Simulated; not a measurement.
# InGaP2: sliding across a plane, part 2 of 2

The task, for InGaP2: slide the crystal rigidly across a (0 0 -1) plane.

DFT PBEsol, scalar-relativistic, plane waves, PAW. Earlier steps stand in the parts before.

## (7) f = 0.300

input.yaml reads:

```yaml
crystal:
  lattice:
    - [-2.0273717651, -3.511510903, 0.0]
    - [2.0273717651, -3.511510903, 0.0]
    - [-0.6082115295, -1.0534532709, 19.9030283178]
  atoms:
    - { symbol: In, position: [0.9194509, 1.0, 0.268497] }
    - { symbol: In, position: [0.1527842333, 0.3333333333, 0.6018303333] }
    - { symbol: In, position: [0.3861175667, 0.6666666667, 0.9351636667] }
    - { symbol: Ga, position: [0.7694593, 1.0, 0.768469] }
    - { symbol: Ga, position: [0.3027926333, 0.3333333333, 0.1018023333] }
    - { symbol: Ga, position: [0.5361259667, 0.6666666667, 0.4351356667] }
    - { symbol: P, position: [0.7336525, 1.0, 0.887825] }
    - { symbol: P, position: [0.2669858333, 0.3333333333, 0.2211583333] }
    - { symbol: P, position: [0.5003191667, 0.6666666667, 0.5544916667] }
    - { symbol: P, position: [0.8805376, 1.0, 0.398208] }
    - { symbol: P, position: [0.1138709333, 0.3333333333, 0.7315413333] }
    - { symbol: P, position: [0.6472042667, 0.6666666667, 0.0648746667] }
basis:
  ecutwfc: 420
kpoints:
  mp_grid: { grid: [9, 9, 2] }
hamiltonian:
  xc: pbesol
scf:
  occupations: { method: gaussian, width: 0.05 }
output:
  forces: true
  stress: true
  eigenvalues: true
```

Started as:

```console
dft run input.yaml --threads 2 --pin off --max-ram 5120MiB --backend cpu --events-out ev --progress --plain --runs-dir out
```

The program printed, shortened:

```text
[...]
SCF converged after 9 iterations
Free energy (F): -32248.740103 eV
[...]
E sigma→0 (E₀):  -32248.740103 eV
Fermi energy:    6.754184 eV
[...]
--- Forces (eV/Å), atoms counted from 1 ---
  atom   1  In    -0.02334525    -0.03454645    -0.01103692
  atom   2  In    -0.00442851    -0.01425452    -0.00858685
  atom   3  In    -0.32251437    -0.51129479     0.49102924
  atom   4  Ga     0.00604391    -0.09102284    -0.05901878
  atom   5  Ga    -0.19385033    -0.08665158     0.07569421
  atom   6  Ga    -0.00430985    -0.00795632    -0.03026987
  atom   7  P      0.02023719    -0.05660398     0.00706665
  atom   8  P      0.07430073     0.11504163     0.08798184
[...]
--- Stress (GPa, compression-positive) ---
       -2.891317      -0.380329       0.507454
       -0.380329      -2.969339       1.481833
        0.507454       1.481833      -2.792583
  P = ⅓ Tr σ = -2.8844 GPa (-28.844 kbar)
--- Band table (eV; the first three rows and the last of 82) ---
[...]
```

Wall time 1.8 min (2 threads of Intel Xeon Platinum 8259CL at 2.50GHz (Skylake/Cascade Lake), shared host); peak memory 1.3 GiB.

## (8) f = 0.500

input.yaml reads:

```yaml
crystal:
  lattice:
    - [-2.0273717651, -3.511510903, 0.0]
    - [2.0273717651, -3.511510903, 0.0]
    - [-1.0136858826, -1.7557554515, 19.9030283178]
  atoms:
    - { symbol: In, position: [0.8657515, 1.0, 0.268497] }
    - { symbol: In, position: [0.0324181667, 0.3333333333, 0.6018303333] }
    - { symbol: In, position: [0.1990848333, 0.6666666667, 0.9351636667] }
    - { symbol: Ga, position: [0.6157655, 1.0, 0.768469] }
    - { symbol: Ga, position: [0.2824321667, 0.3333333333, 0.1018023333] }
    - { symbol: Ga, position: [0.4490988333, 0.6666666667, 0.4351356667] }
    - { symbol: P, position: [0.5560875, 1.0, 0.887825] }
    - { symbol: P, position: [0.2227541667, 0.3333333333, 0.2211583333] }
    - { symbol: P, position: [0.3894208333, 0.6666666667, 0.5544916667] }
    - { symbol: P, position: [0.800896, 1.0, 0.398208] }
    - { symbol: P, position: [-0.0324373333, 0.3333333333, 0.7315413333] }
    - { symbol: P, position: [0.6342293333, 0.6666666667, 0.0648746667] }
basis:
  ecutwfc: 420
kpoints:
  mp_grid: { grid: [9, 9, 2] }
hamiltonian:
  xc: pbesol
scf:
  occupations: { method: gaussian, width: 0.05 }
output:
  forces: true
  stress: true
  eigenvalues: true
```

Started as:

```console
dft run input.yaml --threads 2 --pin off --max-ram 5120MiB --backend cpu --events-out ev --progress --plain --runs-dir out
```

The program printed, shortened:

```text
Warning: crystal.symmetry: narrowed to the stabiliser of the k-point mesh — unitary ops 2 → 1; excluded 1 operation that carries a point of the 9×9×2 mesh (shift [0, 0, 0]) off the mesh (the run samples exactly the mesh kpoints.mp_grid names, as under crystal.symmetry.detect: false, and [...]
Warning: RAYON_NUM_THREADS=2 ignored (pool sized by the plan → 2); use --threads N
[...]
[... 5 set-up lines as earlier in the session ...]
[...]
Crystal: 12 atoms, lattice volume = 283.385 Å³
Basis set: ecut = 420 eV, 5535 PW (Γ), exchange–correlation on 60×60×270 points (8 copies of the dense FFT grid, shifted against one another)
Bands: 66, of which v1, the nominal top of the filled ones, is band 54 counted from 1 (53 counted from 0)
[... 1 set-up line as earlier in the session ...]
[...]
SCF iter   9: F=-32248.313529 eV  HF=-32248.313529 eV  |F-HF|=3.24e-8  |Δ(HF+E_count)|=   1.04e-7  Δρ=2.70e-6  dr2=2.78e-8  ethr=9.26e-11  ⟨swp⟩=11.1  Hψ=23062  notcnv=0
[...]
SCF converged after 9 iterations
Free energy (F): -32248.313529 eV
[...]
E sigma→0 (E₀):  -32248.313529 eV
Entropy (-TS):   -0.000001 eV (-0.000 meV/atom)
Fermi energy:    6.749766 eV
[...]
--- Forces (eV/Å), atoms counted from 1 ---
  atom   1  In    -0.00595027     0.00339875    -0.05339756
  atom   2  In     0.00598380    -0.00348616    -0.04103518
  atom   3  In    -0.05537724     0.03200022     0.43376483
  atom   4  Ga     0.10526653    -0.06076387    -0.10634565
  atom   5  Ga    -0.17070874     0.09860060     0.11684558
  atom   6  Ga     0.00070107    -0.00039306    -0.06305161
  atom   7  P      0.08361602    -0.04833819    -0.00154281
  atom   8  P      0.00995756    -0.00570002     0.14460840
[...]
--- Stress (GPa, compression-positive) ---
       -2.958783      -0.465906      -0.558297
       -0.465906      -3.496848       0.321880
       -0.558297       0.321880      -2.381965
  P = ⅓ Tr σ = -2.9459 GPa (-29.459 kbar)
--- Band table (eV; the first three rows and the last of 82) ---
[...]
```

Wall time 1.8 min (2 threads of Intel Xeon Platinum 8259CL at 2.50GHz (Skylake/Cascade Lake), shared host); peak memory 1.3 GiB.

## (9) Results of the scan

Collected from the runs (energy zero: the undisturbed cell):

```
    f  γ (mJ/m²)  shear traction (GPa)  gap on the mesh (eV)
0.000          0                   0.0                  0.48
0.100         62                   3.1                  0.46
0.200        256                   6.4                  0.43
0.300        567                   8.5                  0.37
0.400        895                   6.8                  0.29
0.500       1047                   0.0                  0.25
```

Not run, since symmetry makes them alike: 0.600 repeats 0.400, 0.800 repeats 0.200, 0.700 repeats 0.300, 0.900 repeats 0.100. Energy, pressure and gap are the same there.

## (10) Outcome

This closing draws on all 2 parts.

```
                      quantity                    value
  highest fault energy sampled  1047 mJ/m² at f = 0.500
largest shear traction sampled                  8.5 GPa
```

The values are for rigid blocks: relaxation normal to the plane would bring them down. The gap on the mesh stays between 0.25 and 0.48 eV.

Spin-orbit coupling is left out, though the cell holds In; it can move the gap.
